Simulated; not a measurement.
# SiGeN (quartet): wave-function methods side by side, cc-pVDZ

Aim: climb from Hartree-Fock through coupled cluster for SiGeN (quartet) at one geometry and basis, and see what each rung misses.

The runs use an electronic-structure code, Gaussian basis; cc-pVDZ, core rule «outside noble gas», up to 20 orbitals frozen.

The runs, in order: UHF; CCSD(T) on ROHF; CCSD(T) on UHF; BCCD(T) on ROHF; CISD as a restricted active space (open shells left free, so some higher excitations enter); CCSDT(Q) on ROHF; CCSDT(Q) on UHF.

41 further runs of the same task are left out: 10 for a known fault of the program, 16 that didn't finish, 15 set aside as unsound or not needed. Runs told in other sessions of the task aren't counted.

## 1. What is computed

The geometry is a PBE0/def2-TZVP stationary point (not a proven minimum). No spin-orbit coupling is included. The filled d shell of Ge may be among the frozen orbitals whatever the setting's name suggests.

3 atoms, charge 0, spin multiplicity 4.

Atoms are counted from 1 here; the program's logs count them from 0.

Bond lengths: Ge1–N2 1.719 Å, N2–Si3 1.644 Å. Angles: Ge1–N2–Si3 180.0°.

In the tables R marks a restricted open-shell determinant and U an unrestricted one; energies count from the table's Hartree-Fock row.

## 2. UHF

Input file in.yaml:

```yaml
crystal:
  periodic: [false, false, false]
  atoms:
    - {symbol: Ge, position_ang: [0.000000, 0.000000, 1.693800]}
    - {symbol: N, position_ang: [0.000000, 0.000000, -0.024900]}
    - {symbol: Si, position_ang: [0.000000, 0.000000, -1.668900]}
basis:
  gaussian: {orbitals: cc-pVDZ}
magnetization: {spin_polarized: true, initial_magnetization: 3}
hamiltonian: {xc: hf}
output: {orbitals: {seedname: orbitals}}
```

Run with:

```
$ dft run in.yaml --threads 1 --pin off --events-out ev --progress --plain --max-ram 2393MiB
```

Standard output:

```text
Functional definition: HF
  name "HF"
  cite "Fock, Z. Phys. 61, 126 (1930) doi:10.1007/BF01340294"
  parent pbe
  exchange = exact_x
  correlation = 0
650 factors; integrals over basis functions are off by at most 6.5e-4 eV
mean field evaluation 1: about -65809.2267 eV, gradient 2.1e1 eV
mean field evaluation 2: about -65809.2333 eV, gradient 2.1e1 eV
mean field evaluation 4: about -65811.7314 eV, gradient 3.0e0 eV
mean field evaluation 8: about -65812.3861 eV, gradient 8.3e-1 eV
mean field evaluation 16: about -65813.3249 eV, gradient 6.8e-2 eV
mean field evaluation 32: about -65813.3202 eV, gradient 1.3e-1 eV
mean field evaluation 64: about -65812.0813 eV, gradient 6.8e-1 eV
mean field evaluation 96: about -65812.7930 eV, gradient 3.7e-1 eV
mean field evaluation 128: about -65809.2267 eV, gradient 2.1e1 eV
mean field evaluation 160: about -65813.2171 eV, gradient 1.5e-2 eV
mean field -65813.32500457 eV, -2418.5950840441 hartree, gradient 4.9e-6 eV, S^2 4.059860; 8 other end points of the search recorded, 0 dependent functions left out
reference -65813.32500457 eV, -2418.5950840441 hartree; 28, 25 occupied and 31, 34 virtual orbitals, 650 factors
Total energy: -65813.32500457 eV, -2418.5950840441 hartree
```

Wall time 8.5 s (1 thread of Arm Neoverse V1, shared host).

From the report: ⟨S²⟩ of the determinant 4.060 (pure quartet: 3.75).

## 3. CCSD(T) on ROHF

in.yaml: that of step 2 with these lines changed.

```diff
@@ -8,4 +8,3 @@
   gaussian: {orbitals: cc-pVDZ}
-magnetization: {spin_polarized: true, initial_magnetization: 3}
-hamiltonian: {xc: hf}
-output: {orbitals: {seedname: orbitals}}
+magnetization: {spin_polarized: false, initial_magnetization: 3}
+correlation: {method: ccsd_t, electrons: outside_noble_gas}
```

Same command.

Standard output, cut to the lines that bear on the results:

```text
Functional definition: HF
  name "HF"
  cite "Fock, Z. Phys. 61, 126 (1930) doi:10.1007/BF01340294"
  parent pbe
[...]
650 factors; integrals over basis functions are off by at most 6.5e-4 eV
[...]
mean field -65813.02928341 eV, -2418.5842164917 hartree, gradient 2.5e-6 eV, S^2 3.750000; 21 other end points of the search recorded, 0 dependent functions left out
[...]
determinant -65813.02928341 eV, -2418.5842164917 hartree, with singles and doubles -65821.46224468 eV, -2418.8941221025 hartree
determinant -65813.00835509 eV, -2418.5834473901 hartree, with singles and doubles -65821.45101504 eV, -2418.8937094207 hartree
determinant -65812.55746698 eV, -2418.5668775580 hartree, with singles and doubles -65820.43672567 eV, -2418.8564349741 hartree
determinant -65812.51392939 eV, -2418.5652775810 hartree, with singles and doubles -65820.45902081 eV, -2418.8572543051 hartree
[...]
determinant -65813.00835509 eV, -2418.5834473901 hartree, with singles and doubles -65821.48227335 eV, -2418.8948581423 hartree
determinant -65811.52221020 eV, -2418.5288325730 hartree, with singles and doubles -65821.42137585 eV, -2418.8926202005 hartree
[...]
20 core orbitals not correlated: weight in the atoms' cores, before any rotation towards them, 0.995 or more for the frozen orbitals, at most 0.003 for the correlated occupied ones
reference -65811.52221020 eV, -2418.5288325730 hartree; 8, 5 occupied and 31, 34 virtual orbitals, 650 factors
second order -10.04266658 eV of doubles, -0.20394785 eV of singles
cycle   1  -9.30503065 eV  change   -1.8e-1 eV  update   1.1e-1
[...]
cycle  17  -9.89916364 eV  change   -7.3e-7 eV  update   3.2e-6
perturbative correction -0.74317329 eV, -0.0273111145 hartree
WARN: the results are in doubt because among natural orbitals full CI differs from the method by -0.125 eV
Total energy: -65822.16454713 eV, -2418.9199312413 hartree
In doubt: among natural orbitals full CI differs from the method by -0.125 eV
```

Run time: 56 s. Hardware: 1 thread of Arm Neoverse V1, shared host.

From the report: correlation -10.6423 eV; T1 0.039; largest double amplitude 0.17. The program marks this result as in doubt; its last lines say why.

## 4. CCSD(T) on UHF

in.yaml: that of step 3 with these lines changed.

```diff
@@ -8,3 +8,3 @@
   gaussian: {orbitals: cc-pVDZ}
-magnetization: {spin_polarized: false, initial_magnetization: 3}
+magnetization: {spin_polarized: true, initial_magnetization: 3}
 correlation: {method: ccsd_t, electrons: outside_noble_gas}
```

The command is unchanged.

Standard output, cut to the lines that bear on the results:

```text
Functional definition: HF
  name "HF"
  cite "Fock, Z. Phys. 61, 126 (1930) doi:10.1007/BF01340294"
  parent pbe
[...]
650 factors; integrals over basis functions are off by at most 6.5e-4 eV
[...]
mean field -65813.32500457 eV, -2418.5950840441 hartree, gradient 1.7e-8 eV, S^2 4.059861; 24 other end points of the search recorded, 0 dependent functions left out
determinant -65813.32500457 eV, -2418.5950840441 hartree, with singles and doubles -65821.50334742 eV, -2418.8956326003 hartree
determinant -65813.21711449 eV, -2418.5911191569 hartree, with singles and doubles -65821.49913143 eV, -2418.8954776657 hartree
determinant -65812.86552922 eV, -2418.5781986363 hartree, with singles and doubles -65820.41994545 eV, -2418.8558183122 hartree
determinant -65812.80893389 eV, -2418.5761187963 hartree, with singles and doubles -65820.45786838 eV, -2418.8572119542 hartree
[...]
determinant -65813.32500457 eV, -2418.5950840441 hartree, with singles and doubles -65821.52901125 eV, -2418.8965757288 hartree
determinant -65813.21711449 eV, -2418.5911191569 hartree, with singles and doubles -65821.52353784 eV, -2418.8963745847 hartree
determinant -65812.36275335 eV, -2418.5597219638 hartree, with singles and doubles -65821.48384000 eV, -2418.8949157160 hartree
[...]
20 core orbitals not correlated: weight in the atoms' cores, before any rotation towards them, 0.996 or more for the frozen orbitals, at most 0.003 for the correlated occupied ones
reference -65813.21711449 eV, -2418.5911191569 hartree; 8, 5 occupied and 31, 34 virtual orbitals, 650 factors
second order -7.59242823 eV of doubles, -0.00000000 eV of singles
cycle   1  -8.30642301 eV  change    3.4e-7 eV  update   9.5e-6
cycle   2  -8.30641565 eV  change    7.4e-6 eV  update   4.2e-6
perturbative correction -0.50208664 eV, -0.0184513435 hartree
Total energy: -65822.02561678 eV, -2418.9148256452 hartree
```

It took 54 s on 1 thread of Arm Neoverse V1, shared host.

From the report: ⟨S²⟩ of the determinant 3.963 (pure quartet: 3.75); correlation -8.8085 eV; T1 0.060; largest double amplitude 0.10.

## 5. BCCD(T) on ROHF

in.yaml: that of step 4 with these lines changed.

```diff
@@ -8,3 +8,3 @@
   gaussian: {orbitals: cc-pVDZ}
-magnetization: {spin_polarized: true, initial_magnetization: 3}
-correlation: {method: ccsd_t, electrons: outside_noble_gas}
+magnetization: {spin_polarized: false, initial_magnetization: 3}
+correlation: {method: bccd_t, electrons: outside_noble_gas}
```

The command is unchanged.

Standard output, cut to the lines that bear on the results:

```text
Functional definition: HF
  name "HF"
  cite "Fock, Z. Phys. 61, 126 (1930) doi:10.1007/BF01340294"
  parent pbe
[...]
650 factors; integrals over basis functions are off by at most 6.5e-4 eV
[...]
mean field -65813.02928341 eV, -2418.5842164917 hartree, gradient 2.5e-6 eV, S^2 3.750000; 21 other end points of the search recorded, 0 dependent functions left out
[...]
determinant -65813.02928341 eV, -2418.5842164917 hartree, with singles and doubles -65821.46224468 eV, -2418.8941221025 hartree
determinant -65813.00835509 eV, -2418.5834473901 hartree, with singles and doubles -65821.45101504 eV, -2418.8937094207 hartree
determinant -65812.55746698 eV, -2418.5668775580 hartree, with singles and doubles -65820.43672567 eV, -2418.8564349741 hartree
determinant -65812.51392939 eV, -2418.5652775810 hartree, with singles and doubles -65820.45902081 eV, -2418.8572543051 hartree
[...]
determinant -65813.00835509 eV, -2418.5834473901 hartree, with singles and doubles -65821.48227335 eV, -2418.8948581423 hartree
determinant -65811.52221020 eV, -2418.5288325730 hartree, with singles and doubles -65821.42137585 eV, -2418.8926202005 hartree
[...]
20 core orbitals not correlated: weight in the atoms' cores, before any rotation towards them, 0.995 or more for the frozen orbitals, at most 0.003 for the correlated occupied ones
reference -65811.52221020 eV, -2418.5288325730 hartree; 8, 5 occupied and 31, 34 virtual orbitals, 650 factors
second order -10.04266658 eV of doubles, -0.20394785 eV of singles
cycle   1  -9.87541206 eV  change    2.4e-2 eV  update   2.6e-2
[...]
cycle  21  -9.89185396 eV  change    1.1e-6 eV  update   3.2e-6
perturbative correction -0.75082085 eV, -0.0275921575 hartree
WARN: the results are in doubt because among natural orbitals full CI differs from the method by -0.114 eV
Total energy: -65822.16488502 eV, -2418.9199436588 hartree
In doubt: among natural orbitals full CI differs from the method by -0.114 eV
```

Run time: 57 s. Hardware: 1 thread of Arm Neoverse V1, shared host.

From the report: correlation -10.6427 eV; largest double amplitude 0.17. The program marks this result as in doubt; its last lines say why.

## 6. CISD as a restricted active space (open shells left free, so some higher excitations enter)

in.yaml: that of step 5 with these lines changed.

```diff
@@ -9,2 +9,2 @@
 magnetization: {spin_polarized: false, initial_magnetization: 3}
-correlation: {method: bccd_t, electrons: outside_noble_gas}
+correlation: {active_space: {ras: {orbitals: [5, 3, 31], electrons: 13, max_holes: 2, max_particles: 2}, fixed_orbitals: true}}
```

Same command.

Standard output, cut to the lines that bear on the results:

```text
Functional definition: HF
  name "HF"
  cite "Fock, Z. Phys. 61, 126 (1930) doi:10.1007/BF01340294"
  parent pbe
[...]
650 factors; integrals over basis functions are off by at most 6.5e-4 eV
[...]
mean field -65813.02928341 eV, -2418.5842164917 hartree, gradient 2.5e-6 eV, S^2 3.750000; 16 other end points of the search recorded, 0 dependent functions left out
reference -65813.02928341 eV, -2418.5842164917 hartree; 28, 25 occupied and 31, 34 virtual orbitals, 650 factors
state -65820.51322513 eV, -2418.8592462771 hartree
Total energy: -65820.51322513 eV, -2418.8592462771 hartree
```

It took 35 s on 1 thread of Arm Neoverse V1, shared host.

From the report: 80,753 determinants.

## 7. CCSDT(Q) on ROHF

in.yaml: that of step 6 with these lines changed.

```diff
@@ -9,2 +9,2 @@
 magnetization: {spin_polarized: false, initial_magnetization: 3}
-correlation: {active_space: {ras: {orbitals: [5, 3, 31], electrons: 13, max_holes: 2, max_particles: 2}, fixed_orbitals: true}}
+correlation: {method: ccsdt_q, electrons: outside_noble_gas}
```

Launched as before.

Standard output, cut to the lines that bear on the results:

```text
Functional definition: HF
  name "HF"
  cite "Fock, Z. Phys. 61, 126 (1930) doi:10.1007/BF01340294"
  parent pbe
[...]
1126 factors; integrals over basis functions are off by at most 1.7e-7 eV
[...]
mean field -65813.02956757 eV, -2418.5842269345 hartree, gradient 2.0e-6 eV, S^2 3.750000; 23 other end points of the search recorded, 0 dependent functions left out
[...]
determinant -65813.02956757 eV, -2418.5842269345 hartree, with singles and doubles -65821.46250640 eV, -2418.8941317206 hartree
determinant -65813.00861635 eV, -2418.5834569914 hartree, with singles and doubles -65821.45127659 eV, -2418.8937190324 hartree
determinant -65812.55773423 eV, -2418.5668873791 hartree, with singles and doubles -65820.43701236 eV, -2418.8564455098 hartree
determinant -65812.51420028 eV, -2418.5652875360 hartree, with singles and doubles -65820.45930457 eV, -2418.8572647332 hartree
[...]
determinant -65813.02956757 eV, -2418.5842269345 hartree, with singles and doubles -65821.49225621 eV, -2418.8952250060 hartree
determinant -65813.00861635 eV, -2418.5834569914 hartree, with singles and doubles -65821.48253588 eV, -2418.8948677901 hartree
determinant -65811.52247511 eV, -2418.5288423083 hartree, with singles and doubles -65821.42163555 eV, -2418.8926297444 hartree
20 core orbitals not correlated: weight in the atoms' cores, before any rotation towards them, 0.995 or more for the frozen orbitals, at most 0.003 for the correlated occupied ones
reference -65811.52247511 eV, -2418.5288423083 hartree; 8, 5 occupied and 31, 34 virtual orbitals, 1126 factors
second order -10.04266203 eV of doubles, -0.20394684 eV of singles
cycle   1  -9.30502745 eV  change   -1.8e-1 eV  update   1.4e-1
[...]
cycle  26  -10.66299645 eV  change   -1.4e-7 eV  update   5.0e-7
perturbative correction -0.13741419 eV, -0.0050498782 hartree
WARN: these amplitudes may be one of several solutions (largest doubles amplitude 0.24, level shift 2.50 eV)
Total energy: -65822.32288575 eV, -2418.9257500784 hartree
```

Wall time 2.9 min (1 thread of Arm Neoverse V1, shared host); peak memory 0.97 GiB.

From the report: correlation -10.8004 eV; T1 0.039; largest double amplitude 0.24. The report flags that the cluster equations may have other roots.

## 8. CCSDT(Q) on UHF

in.yaml: that of step 7 with these lines changed.

```diff
@@ -8,3 +8,3 @@
   gaussian: {orbitals: cc-pVDZ}
-magnetization: {spin_polarized: false, initial_magnetization: 3}
+magnetization: {spin_polarized: true, initial_magnetization: 3}
 correlation: {method: ccsdt_q, electrons: outside_noble_gas}
```

The command is unchanged.

Standard output, cut to the lines that bear on the results:

```text
Functional definition: HF
  name "HF"
  cite "Fock, Z. Phys. 61, 126 (1930) doi:10.1007/BF01340294"
  parent pbe
[...]
1126 factors; integrals over basis functions are off by at most 1.7e-7 eV
[...]
mean field -65813.32528539 eV, -2418.5950943639 hartree, gradient 4.0e-8 eV, S^2 4.059860; 24 other end points of the search recorded, 0 dependent functions left out
determinant -65813.32528539 eV, -2418.5950943639 hartree, with singles and doubles -65821.50360915 eV, -2418.8956422188 hartree
determinant -65813.21737638 eV, -2418.5911287808 hartree, with singles and doubles -65821.49939286 eV, -2418.8954872728 hartree
determinant -65812.86579579 eV, -2418.5782084325 hartree, with singles and doubles -65820.42023495 eV, -2418.8558289512 hartree
determinant -65812.80920511 eV, -2418.5761287634 hartree, with singles and doubles -65820.45815009 eV, -2418.8572223067 hartree
[...]
determinant -65813.32528539 eV, -2418.5950943639 hartree, with singles and doubles -65821.52927178 eV, -2418.8965853031 hartree
determinant -65813.21737638 eV, -2418.5911287808 hartree, with singles and doubles -65821.52379921 eV, -2418.8963841896 hartree
determinant -65812.36301933 eV, -2418.5597317385 hartree, with singles and doubles -65821.48409993 eV, -2418.8949252680 hartree
20 core orbitals not correlated: weight in the atoms' cores, before any rotation towards them, 0.996 or more for the frozen orbitals, at most 0.003 for the correlated occupied ones
reference -65813.21737638 eV, -2418.5911287808 hartree; 8, 5 occupied and 31, 34 virtual orbitals, 1126 factors
second order -7.59242601 eV of doubles, -0.00000000 eV of singles
cycle   1  -7.58540176 eV  change    7.0e-3 eV  update   1.4e-1
[...]
cycle  29  -8.96671823 eV  change   -2.8e-7 eV  update   3.3e-7
perturbative correction -0.13528177 eV, -0.0049715132 hartree
Total energy: -65822.31937637 eV, -2418.9256211111 hartree
```

Wall time 2.1 min (1 thread of Arm Neoverse V1, shared host); peak memory 0.48 GiB.

From the report: ⟨S²⟩ of the determinant 3.963 (pure quartet: 3.75); correlation -9.1020 eV; T1 0.101; largest double amplitude 0.28.

## 9. Misses and costs

No level here is safe as a reference; RCCSDT(Q) serves as a yardstick only. Rows without a time are mean-field rows or come out of runs for another level: lower rungs of the coupled-cluster runs, or the Hartree-Fock search.

| method | energy from the lowest ROHF (kJ/mol) | from RCCSDT(Q) (kJ/mol) | time |
| --- | --- | --- | --- |
| RMP2 | -843.2 | +53.5 |  |
| UMP2 | -750.7 | +146.0 |  |
| RCCSD | -809.7 | +87.0 |  |
| UCCSD | -819.6 | +77.1 |  |
| RCCSD(T) | -881.4 | +15.3 | 56 s |
| UCCSD(T) | -868.0 | +28.7 | 54 s |
| BCCD(T) | -881.5 | +15.2 | 57 s |
| RCCSDT | -883.4 | +13.3 |  |
| UCCSDT | -883.3 | +13.4 |  |
| RCCSDT(Q) | -896.7 | 0 | 2.9 min |
| UCCSDT(Q) | -896.4 | +0.3 | 2.1 min |

Among the levels timed on like hardware and quicker than the yardstick, those that no quicker one beats, quickest first: UCCSD(T) (54 s, +28.7 kJ/mol); RCCSD(T) (56 s, +15.3 kJ/mol); BCCD(T) (57 s, +15.2 kJ/mol); UCCSDT(Q) (2.1 min, +0.3 kJ/mol).

Not comparable, so not listed: CISD as a restricted active space (open shells left free, so some higher excitations enter) (they don't share determinant, frozen orbitals or solution with the rows shown, or repeat one).

Left out of the table: ROHF, UHF (another determinant or state than the rows shown).

The program flags RCCSD(T), BCCD(T), RCCSDT(Q) as in doubt (see the logs), so the zero of the table is itself unsure.

With the free atoms at the same levels and basis (separate runs), the atomisation energy is 4.980 eV at RCCSDT(Q), 4.847 eV at RCCSD(T), 4.696 eV at UCCSD(T).

## 10. What came out

```
                     quantity          value
RCCSDT(Q) from the ROHF energy     -9.2936 eV
          RMP2 from RCCSDT(Q)   +53.5 kJ/mol
          UMP2 from RCCSDT(Q)  +146.0 kJ/mol
         RCCSD from RCCSDT(Q)   +87.0 kJ/mol
      RCCSD(T) from RCCSDT(Q)   +15.3 kJ/mol
      UCCSD(T) from RCCSDT(Q)   +28.7 kJ/mol
     UCCSDT(Q) from RCCSDT(Q)    +0.3 kJ/mol
                T1 diagnostic          0.039
```

What this shows: RCCSD(T) misses by +15.3 kJ/mol, 1.7 % of the correlation energy. CCSD(T) misses by +15.3 kJ/mol on the restricted determinant and by +28.7 kJ/mol on the unrestricted one; the two need not hold the same state or core. Coupled cluster took another determinant than the lowest Hartree-Fock one. Warnings: spin contamination; coupled cluster took another determinant than the lowest.
